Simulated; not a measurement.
**C2H6InN: a spread of methods and bases**

Aim: run C2H6InN under a spread of inputs, and see what each costs and gives.

The runs use an electronic-structure code, Gaussian basis; the settings change from run to run.

### 1 The molecule

The geometry comes from an earlier relaxation with PBE0-D4 in a triple-zeta def2 set; it is a stationary point, not always the lowest conformer. In takes a core potential in def2 sets; no spin-orbit term is included.

10 atoms, charge 0, spin multiplicity 1.

Atoms are counted from 1 here; the program's logs count them from 0.

Bond lengths: N1–C2 1.360 Å, N1–H5 1.002 Å, N1–H6 1.011 Å, C2–C3 1.346 Å, C2–H7 1.086 Å, C3–H8 1.083 Å, C3–H9 1.080 Å, In4–H10 1.882 Å. Angles: C2–N1–H5 120.1°, C2–N1–H6 118.8°, H5–N1–H6 118.0°, N1–C2–C3 125.9°, N1–C2–H7 114.3°, C3–C2–H7 119.7°, C2–C3–H8 121.8°, C2–C3–H9 119.3°, H8–C3–H9 118.7°.

### 2 HF/def2-mTZVP

Options: the search for lower states set to light.

File in.yaml:

```yaml
crystal:
  periodic: [false, false, false]
  atoms:
    - {symbol: N, position_ang: [-0.984458, 0.651702, -0.528806]}
    - {symbol: C, position_ang: [-0.650967, -0.572363, -0.038898]}
    - {symbol: C, position_ang: [0.166623, -0.810378, 1.003798]}
    - {symbol: In, position_ang: [2.023014, 0.116674, -1.119909]}
    - {symbol: H, position_ang: [-1.500439, 0.727352, -1.384402]}
    - {symbol: H, position_ang: [-0.465197, 1.460514, -0.215237]}
    - {symbol: H, position_ang: [-1.087591, -1.406028, -0.581653]}
    - {symbol: H, position_ang: [0.569680, -0.006937, 1.607476]}
    - {symbol: H, position_ang: [0.353054, -1.830440, 1.306674]}
    - {symbol: H, position_ang: [1.659181, 1.618803, -0.046043]}
basis:
  gaussian: {orbitals: def2-mTZVP}
hamiltonian: {xc: {name: HF}}
scf: {lower_state_search: light}
output: {forces: true}
```

Command:

```
> dft run in.yaml --threads 4 --pin off --events-out ev --progress --plain --max-ram 10444MiB
```

The program printed:

```text
Functional definition: HF
  name "HF"
  cite "Fock, Z. Phys. 61, 126 (1930) doi:10.1007/BF01340294"
  parent pbe
  exchange = exact_x
  correlation = 0
1160 factors; integrals over basis functions are off by at most 1.0e-3 eV
mean field evaluation 1: about -8782.7456 eV, gradient 3.3e1 eV
mean field evaluation 2: about -8782.9045 eV, gradient 3.3e1 eV
mean field evaluation 4: about -8785.9106 eV, gradient 3.2e0 eV
mean field evaluation 8: about -8785.9545 eV, gradient 3.1e-1 eV
mean field -8785.95510245 eV, -322.8778946806 hartree, gradient 1.6e-5 eV, S^2 0.000000; 0 other end points of the search recorded, 0 dependent functions left out
the calculation of the forces begins
reference -8785.95510245 eV, -322.8778946806 hartree; 23, 23 occupied and 88, 88 virtual orbitals, 1160 factors
Total energy: -8785.95510245 eV, -322.8778946806 hartree
Atom 0 at    -0.984458     0.651702    -0.528806 Å, force    -0.029025     0.576159    -0.179739 eV/Å
Atom 1 at    -0.650967    -0.572363    -0.038898 Å, force     0.212324    -0.496516     0.525160 eV/Å
Atom 2 at     0.166623    -0.810378     1.003798 Å, force    -0.415717     0.011825    -0.289852 eV/Å
Atom 3 at     2.023014     0.116674    -1.119909 Å, force     0.331179     0.121295    -0.145617 eV/Å
Atom 4 at    -1.500439     0.727352    -1.384402 Å, force     0.298462    -0.010459     0.438576 eV/Å
Atom 5 at    -0.465197     1.460514    -0.215237 Å, force    -0.510000    -0.508753    -0.262601 eV/Å
Atom 6 at    -1.087591    -1.406028    -0.581653 Å, force     0.181620     0.311988     0.241222 eV/Å
Atom 7 at     0.569680    -0.006937     1.607476 Å, force    -0.163181    -0.343284    -0.189255 eV/Å
Atom 8 at     0.353054    -1.830440     1.306674 Å, force    -0.062664     0.351645    -0.077382 eV/Å
Atom 9 at     1.659181     1.618803    -0.046043 Å, force     0.157000    -0.013901    -0.060510 eV/Å
Dipole moment:    -0.447249    -0.090435    -0.124756 e Å
```

It took 0.5 s on 4 threads of AMD EPYC 9R45, shared host.

Largest force 0.767 eV/Å, dipole 2.27 D.

### 3 PBE-QIDH/def2-mTZVPP

Options: charge -1, multiplicity 2, atoms shaken by 0.03 Å, a point charge of 2.00 e beside it.

File in.yaml:

```yaml
crystal:
  periodic: [false, false, false]
  atoms:
    - {symbol: N, position_ang: [-1.009228, 0.647798, -0.497216]}
    - {symbol: C, position_ang: [-0.688521, -0.527804, -0.015066]}
    - {symbol: C, position_ang: [0.118729, -0.818538, 0.981414]}
    - {symbol: In, position_ang: [2.038563, 0.158467, -1.146677]}
    - {symbol: H, position_ang: [-1.478086, 0.720702, -1.413490]}
    - {symbol: H, position_ang: [-0.446874, 1.449775, -0.187136]}
    - {symbol: H, position_ang: [-1.072740, -1.390762, -0.560696]}
    - {symbol: H, position_ang: [0.599057, 0.019797, 1.563341]}
    - {symbol: H, position_ang: [0.305683, -1.854189, 1.331238]}
    - {symbol: H, position_ang: [1.661829, 1.649343, -0.057824]}
basis:
  gaussian: {orbitals: def2-mTZVPP, point_charges: [{charge: 2.00, position_ang: [5.863, -0.865, -0.765]}]}
total_charge: -1
magnetization: {spin_polarized: true, initial_magnetization: 1}
hamiltonian: {xc: {name: PBE-QIDH}}
output: {forces: true}
```

The command is unchanged.

The program printed:

```text
Functional definition: PBE-QIDH
  name "PBE-QIDH"
  cite "Brémond, Sancho-García, Pérez-Jiménez & Adamo, J. Chem. Phys. 141, 031101 (2014) doi:10.1063/1.4890314"
  cite "Perdew, Burke & Ernzerhof, Phys. Rev. Lett. 77, 3865 (1996) doi:10.1103/PhysRevLett.77.3865"
  parameter a = 3^(-1/3)
  parameter c = 1/3
  exchange = (1 - a)*pbe_x + a*exact_x
  correlation = (1 - c)*pbe_c + c*(mp2_os + mp2_ss)
1289 factors; integrals over basis functions are off by at most 1.1e-3 eV
mean field evaluation 1: about -8820.4347 eV, gradient 2.3e1 eV
mean field evaluation 2: about -8820.4824 eV, gradient 2.3e1 eV
mean field evaluation 4: about -8827.0714 eV, gradient 5.0e0 eV
mean field evaluation 8: about -8827.5438 eV, gradient 5.7e-1 eV
mean field evaluation 16: about -8827.5627 eV, gradient 1.2e-2 eV
mean field evaluation 32: about -8827.5627 eV, gradient 7.3e-6 eV
mean field -8827.56269538 eV, -324.4069455182 hartree, gradient 7.3e-6 eV, S^2 0.768800; 2 other end points of the search recorded, 0 dependent functions left out
7 core orbitals not correlated: weight in the atoms' cores, before any rotation towards them, 1.000 or more for the frozen orbitals, at most 0.000 for the correlated occupied ones
reference -8827.56271216 eV, -324.4069461350 hartree; 17, 16 occupied and 104, 105 virtual orbitals, 1289 factors
second order -18.32798896 eV of doubles, -0.00000000 eV of singles
the calculation of the forces begins
Total energy: -8833.67204181 eV, -324.6314598586 hartree
Atom 0 at    -1.009228     0.647798    -0.497216 Å, force    -0.490449     2.787898    -1.449786 eV/Å
Atom 1 at    -0.688521    -0.527804    -0.015066 Å, force    -0.421901    -2.819623    -1.685049 eV/Å
Atom 2 at     0.118729    -0.818538     0.981414 Å, force     2.727160     0.519111     2.681568 eV/Å
Atom 3 at     2.038563     0.158467    -1.146677 Å, force     3.951691    -1.089560     1.842958 eV/Å
Atom 4 at    -1.478086     0.720702    -1.413490 Å, force     0.716521     0.013310     1.103577 eV/Å
Atom 5 at    -0.446874     1.449775    -0.187136 Å, force    -0.774537    -0.407770    -0.356468 eV/Å
Atom 6 at    -1.072740    -1.390762    -0.560696 Å, force    -0.385361     0.409470     0.091645 eV/Å
Atom 7 at     0.599057     0.019797     1.563341 Å, force    -0.738548    -1.195785    -0.475783 eV/Å
Atom 8 at     0.305683    -1.854189     1.331238 Å, force    -0.347660     1.041328    -0.473533 eV/Å
Atom 9 at     1.661829     1.649343    -0.057824 Å, force     0.200778    -0.568049    -0.549890 eV/Å
Dipole moment:    -3.887108     0.348985     0.333604 e Å
```

Wall time 4.3 s (4 threads of AMD EPYC 9R45, shared host); peak memory 0.83 GiB.

Largest force 4.494 eV/Å, ⟨S²⟩ 0.769.

### 4 wB97M-V/def2-TZVPP

Set apart from the defaults: high accuracy.

File in.yaml:

```yaml
crystal:
  periodic: [false, false, false]
  atoms:
    - {symbol: N, position_ang: [-0.984458, 0.651702, -0.528806]}
    - {symbol: C, position_ang: [-0.650967, -0.572363, -0.038898]}
    - {symbol: C, position_ang: [0.166623, -0.810378, 1.003798]}
    - {symbol: In, position_ang: [2.023014, 0.116674, -1.119909]}
    - {symbol: H, position_ang: [-1.500439, 0.727352, -1.384402]}
    - {symbol: H, position_ang: [-0.465197, 1.460514, -0.215237]}
    - {symbol: H, position_ang: [-1.087591, -1.406028, -0.581653]}
    - {symbol: H, position_ang: [0.569680, -0.006937, 1.607476]}
    - {symbol: H, position_ang: [0.353054, -1.830440, 1.306674]}
    - {symbol: H, position_ang: [1.659181, 1.618803, -0.046043]}
basis:
  gaussian: {orbitals: def2-TZVPP}
hamiltonian: {xc: {name: wB97M-V}}
accuracy: high
```

The command is unchanged.

The program printed:

```text
Functional definition: wB97M-V
  name "wB97M-V"
  cite "Mardirossian & Head-Gordon, J. Chem. Phys. 144, 214110 (2016) doi:10.1063/1.4952647"
  cite "Becke, J. Chem. Phys. 107, 8554 (1997) doi:10.1063/1.475007"
  cite "Vydrov & Van Voorhis, J. Chem. Phys. 133, 244103 (2010) doi:10.1063/1.3521275"
  # Of w^i u^j: cxij and so on, Table III.
  parameter omega = 0.3/bohr
  parameter cx = 0.15
  parameter cx01 = 1.007
  parameter cx10 = 0.259
  parameter css00 = 0.443
  parameter css04 = -1.437
  parameter css10 = -4.535
  parameter css20 = -3.390
  parameter css43 = 4.278
  parameter cos00 = 1.000
  parameter cos10 = 1.358
  parameter cos20 = 2.924
  parameter cos21 = -8.812
  parameter cos60 = -1.390
  parameter cos61 = 9.142
  parameter b = 6.0
  parameter c = 0.01
  gx(w, u) = 1 - cx + cx01*u + cx10*w
  gss(w, u) = css00 + css04*u^4 + css10*w + css20*w^2 + css43*w^4*u^3
  gos(w, u) = cos00 + cos10*w + (cos20 + cos21*u)*w^2 + (cos60 + cos61*u)*w^6
  exchange = spin_sum(e_x_unif_sr(omega)*gx(b97_w, b97_u_x)) + cx*exact_x_sr(omega) + exact_x_lr(omega)
  correlation = spin_sum(e_c_pw_mod_same_spin*gss(b97_w, b97_u_same))
      + integral(e_c_pw_mod_opposite_spin*gos(b97_w_opposite, b97_u_opposite)) + vv10(b, c)
4219 factors; integrals over basis functions are off by at most 7.4e-9 eV
551 factors; integrals over basis functions are off by at most 2.0e-9 eV
mean field evaluation 1: about -8827.9981 eV, gradient 4.8e1 eV
mean field evaluation 2: about -8829.7778 eV, gradient 3.9e1 eV
mean field evaluation 4: about -8832.9525 eV, gradient 2.1e0 eV
mean field evaluation 8: about -8833.0333 eV, gradient 1.5e-1 eV
mean field evaluation 16: about -8833.0335 eV, gradient 2.7e-4 eV
mean field -8833.03346643 eV, -324.6079926463 hartree, gradient 5.4e-8 eV, S^2 0.000000; 0 other end points of the search recorded, 0 dependent functions left out
reference -8833.03347279 eV, -324.6079928798 hartree; 23, 23 occupied and 204, 204 virtual orbitals, 4219 factors
Total energy: -8833.03347279 eV, -324.6079928798 hartree
```

It took 17 s on 4 threads of AMD EPYC 9R45, shared host; peak memory 2.1 GiB.

### 5 PBEsol/def2-TZVPD

Options: high accuracy.

Changes to in.yaml since step 4:

```diff
@@ -14,4 +14,5 @@
 basis:
-  gaussian: {orbitals: def2-TZVPP}
-hamiltonian: {xc: {name: wB97M-V}}
+  gaussian: {orbitals: def2-TZVPD}
+hamiltonian: {xc: {name: PBEsol}}
 accuracy: high
+output: {forces: true}
```

The command is unchanged.

The program printed:

```text
Functional definition: PBEsol
  name "PBEsol"
  cite "Perdew et al., Phys. Rev. Lett. 100, 136406 (2008) doi:10.1103/PhysRevLett.100.136406"
  cite "Perdew, Burke & Ernzerhof, Phys. Rev. Lett. 77, 3865 (1996) doi:10.1103/PhysRevLett.77.3865"
  parent pbesol
  exchange = pbesol_x
  correlation = pbesol_c
3899 factors; integrals over basis functions are off by at most 3.8e-9 eV
mean field evaluation 1: about -8794.6768 eV, gradient 8.2e1 eV
mean field evaluation 2: about -8695.9567 eV, gradient 1.8e2 eV
mean field evaluation 4: about -8807.1433 eV, gradient 3.5e1 eV
mean field evaluation 8: about -8810.2470 eV, gradient 3.5e-1 eV
mean field evaluation 16: about -8810.2412 eV, gradient 1.6e-4 eV
mean field -8810.24120918 eV, -323.7703926413 hartree, gradient 5.8e-8 eV, S^2 0.000000; 0 other end points of the search recorded, 0 dependent functions left out
the calculation of the forces begins
reference -8810.24121435 eV, -323.7703928313 hartree; 23, 23 occupied and 198, 198 virtual orbitals, 3899 factors
Total energy: -8810.24121435 eV, -323.7703928313 hartree
Atom 0 at    -0.984458     0.651702    -0.528806 Å, force    -0.038160    -0.322013     0.167919 eV/Å
Atom 1 at    -0.650967    -0.572363    -0.038898 Å, force    -0.059548     0.180796    -0.186643 eV/Å
Atom 2 at     0.166623    -0.810378     1.003798 Å, force     0.183321     0.006405     0.080509 eV/Å
Atom 3 at     2.023014     0.116674    -1.119909 Å, force    -0.131030    -0.091454     0.036276 eV/Å
Atom 4 at    -1.500439     0.727352    -1.384402 Å, force    -0.282784     0.046135    -0.450822 eV/Å
Atom 5 at    -0.465197     1.460514    -0.215237 Å, force     0.345510     0.476303     0.198643 eV/Å
Atom 6 at    -1.087591    -1.406028    -0.581653 Å, force    -0.158795    -0.281018    -0.199583 eV/Å
Atom 7 at     0.569680    -0.006937     1.607476 Å, force     0.134700     0.289044     0.206753 eV/Å
Atom 8 at     0.353054    -1.830440     1.306674 Å, force     0.070119    -0.341177     0.100961 eV/Å
Atom 9 at     1.659181     1.618803    -0.046043 Å, force    -0.063333     0.036978     0.045986 eV/Å
Dipole moment:    -0.414269    -0.086796    -0.160939 e Å
```

It took 5.5 s on 4 threads of AMD EPYC 9R45, shared host; peak memory 1.3 GiB.

Largest force 0.621 eV/Å, dipole 2.18 D.

### 6 RPBE/def2-mTZVP

Set apart from the defaults: multiplicity 3, restricted open-shell orbitals, D3(BJ) dispersion, the search for lower states set to full.

Changes to in.yaml since step 5:

```diff
@@ -14,5 +14,6 @@
 basis:
-  gaussian: {orbitals: def2-TZVPD}
-hamiltonian: {xc: {name: PBEsol}}
-accuracy: high
+  gaussian: {orbitals: def2-mTZVP}
+magnetization: {spin_polarized: false, initial_magnetization: 2}
+hamiltonian: {xc: {name: RPBE}, dispersion: d3bj}
+scf: {lower_state_search: full}
 output: {forces: true}
```

Launched as before.

The program printed:

```text
Functional definition: RPBE
  name "RPBE"
  cite "Hammer, Hansen & Nørskov, Phys. Rev. B 59, 7413 (1999) doi:10.1103/PhysRevB.59.7413"
  cite "Perdew, Burke & Ernzerhof, Phys. Rev. Lett. 77, 3865 (1996) doi:10.1103/PhysRevLett.77.3865"
  parameter kappa = 0.804
  parameter beta = 0.06672455060314922
  exchange = rpbe_x(kappa = kappa, mu = beta*pi^2/3)
  correlation = pbe_c(beta = beta)
1134 factors; their error is unknown
mean field evaluation 1: about -8811.0562 eV, gradient 9.0e1 eV
mean field evaluation 2: about -8481.2616 eV, gradient 2.5e2 eV
mean field evaluation 4: about -8823.5279 eV, gradient 5.0e1 eV
mean field evaluation 8: about -8835.6588 eV, gradient 1.5e0 eV
mean field evaluation 16: about -8835.6306 eV, gradient 1.5e-1 eV
mean field evaluation 32: about -8831.3866 eV, gradient 1.9e1 eV
mean field evaluation 64: about -8803.6360 eV, gradient 3.5e1 eV
mean field evaluation 96: about -8666.3296 eV, gradient 1.1e2 eV
mean field evaluation 128: about -8658.7556 eV, gradient 1.6e2 eV
mean field evaluation 160: about -8835.6685 eV, gradient 6.9e-1 eV
mean field evaluation 192: about -8835.6307 eV, gradient 6.0e-3 eV
mean field evaluation 224: about -8738.7387 eV, gradient 1.3e2 eV
mean field evaluation 256: about -8835.6703 eV, gradient 2.9e-1 eV
mean field -8835.63070333 eV, -324.7034393416 hartree, gradient 3.1e-5 eV, S^2 2.000000; 12 other end points of the search recorded, 0 dependent functions left out
the calculation of the forces begins
reference -8835.63076562 eV, -324.7034416310 hartree; 24, 22 occupied and 87, 89 virtual orbitals, 1134 factors
Total energy: -8836.88654098 eV, -324.7495905240 hartree
Atom 0 at    -0.984458     0.651702    -0.528806 Å, force    -0.748410     0.321999     0.696617 eV/Å
Atom 1 at    -0.650967    -0.572363    -0.038898 Å, force    -0.307746    -0.062909    -0.895177 eV/Å
Atom 2 at     0.166623    -0.810378     1.003798 Å, force     0.645380    -0.267614     0.429518 eV/Å
Atom 3 at     2.023014     0.116674    -1.119909 Å, force     0.154337    -0.094726     0.486697 eV/Å
Atom 4 at    -1.500439     0.727352    -1.384402 Å, force    -0.054536     0.101906    -0.483465 eV/Å
Atom 5 at    -0.465197     1.460514    -0.215237 Å, force     0.031366     0.237990    -0.063793 eV/Å
Atom 6 at    -1.087591    -1.406028    -0.581653 Å, force    -0.105303    -0.176974    -0.122898 eV/Å
Atom 7 at     0.569680    -0.006937     1.607476 Å, force     0.190101     0.123919     0.139128 eV/Å
Atom 8 at     0.353054    -1.830440     1.306674 Å, force     0.061787    -0.195967     0.167324 eV/Å
Atom 9 at     1.659181     1.618803    -0.046043 Å, force     0.133024     0.012376    -0.353952 eV/Å
Dipole moment:    -0.539917    -0.023959    -0.124321 e Å
```

Wall time 4.1 s (4 threads of AMD EPYC 9R45, shared host).

Largest force 1.072 eV/Å, dipole 2.66 D.

### 7 B97M-V/def2-SVP

This run has charge -1, multiplicity 2.

Changes to in.yaml since step 6:

```diff
@@ -14,6 +14,6 @@
 basis:
-  gaussian: {orbitals: def2-mTZVP}
-magnetization: {spin_polarized: false, initial_magnetization: 2}
-hamiltonian: {xc: {name: RPBE}, dispersion: d3bj}
-scf: {lower_state_search: full}
+  gaussian: {orbitals: def2-SVP}
+total_charge: -1
+magnetization: {spin_polarized: true, initial_magnetization: 1}
+hamiltonian: {xc: {name: B97M-V}}
 output: {forces: true}
```

Same command.

The program printed:

```text
Functional definition: B97M-V
  name "B97M-V"
  cite "Mardirossian & Head-Gordon, J. Chem. Phys. 142, 074111 (2015) doi:10.1063/1.4907719"
  cite "Becke, J. Chem. Phys. 107, 8554 (1997) doi:10.1063/1.475007"
  cite "Vydrov & Van Voorhis, J. Chem. Phys. 133, 244103 (2010) doi:10.1063/1.3521275"
  # Of w^i u^j: cxij and so on, Table III.
  parameter cx00 = 1.000
  parameter cx01 = 1.308
  parameter cx02 = 1.901
  parameter cx10 = 0.416
  parameter cx11 = 3.070
  parameter css00 = 1.000
  parameter css02 = -1.855
  parameter css10 = -5.668
  parameter css32 = -20.497
  parameter css42 = -20.364
  parameter cos00 = 1.000
  parameter cos01 = 1.573
  parameter cos03 = -6.298
  parameter cos10 = 2.535
  parameter cos32 = -6.427
  parameter b = 6.0
  parameter c = 0.01
  gx(w, u) = cx00 + cx01*u + cx02*u^2 + (cx10 + cx11*u)*w
  gss(w, u) = css00 + css02*u^2 + css10*w + (css32*w^3 + css42*w^4)*u^2
  gos(w, u) = cos00 + cos01*u + cos03*u^3 + cos10*w + cos32*w^3*u^2
  exchange = spin_sum(e_x_unif_s*gx(b97_w, b97_u_x))
  correlation = spin_sum(e_c_pw_mod_same_spin*gss(b97_w, b97_u_same))
      + integral(e_c_pw_mod_opposite_spin*gos(b97_w_opposite, b97_u_opposite)) + vv10(b, c)
1152 factors; their error is unknown
mean field evaluation 1: about -8828.3319 eV, gradient 2.2e1 eV
mean field evaluation 2: about -8825.1431 eV, gradient 3.1e1 eV
mean field evaluation 4: about -8831.2706 eV, gradient 2.4e0 eV
mean field evaluation 8: about -8831.2964 eV, gradient 5.0e-2 eV
mean field evaluation 16: about -8831.2510 eV, gradient 2.3e-3 eV
mean field evaluation 32: about -8830.6948 eV, gradient 9.9e-1 eV
mean field -8831.25098263 eV, -324.5424875748 hartree, gradient 3.8e-5 eV, S^2 0.752143; 4 other end points of the search recorded, 0 dependent functions left out
the calculation of the forces begins
reference -8831.25104421 eV, -324.5424898376 hartree; 24, 23 occupied and 74, 75 virtual orbitals, 1152 factors
Total energy: -8831.25104421 eV, -324.5424898376 hartree
Atom 0 at    -0.984458     0.651702    -0.528806 Å, force    -1.109522     0.281686     0.618273 eV/Å
Atom 1 at    -0.650967    -0.572363    -0.038898 Å, force     0.030080     0.102916    -0.247691 eV/Å
Atom 2 at     0.166623    -0.810378     1.003798 Å, force    -0.234235    -0.160319     0.393664 eV/Å
Atom 3 at     2.023014     0.116674    -1.119909 Å, force     0.745487    -0.494961    -0.550478 eV/Å
Atom 4 at    -1.500439     0.727352    -1.384402 Å, force     0.246224    -0.018652    -0.199109 eV/Å
Atom 5 at    -0.465197     1.460514    -0.215237 Å, force     0.287149    -0.026210    -0.187993 eV/Å
Atom 6 at    -1.087591    -1.406028    -0.581653 Å, force    -0.035517    -0.154326    -0.170284 eV/Å
Atom 7 at     0.569680    -0.006937     1.607476 Å, force     0.191400     0.117123     0.003590 eV/Å
Atom 8 at     0.353054    -1.830440     1.306674 Å, force     0.076727    -0.180136     0.070130 eV/Å
Atom 9 at     1.659181     1.618803    -0.046043 Å, force    -0.197793     0.532879     0.269898 eV/Å
Dipole moment:    -0.949310    -0.079259     0.100593 e Å
```

Run time: 3.1 s. Hardware: 4 threads of AMD EPYC 9R45, shared host.

Largest force 1.301 eV/Å, ⟨S²⟩ 0.752.

(Part 1 of 2 ends here.)
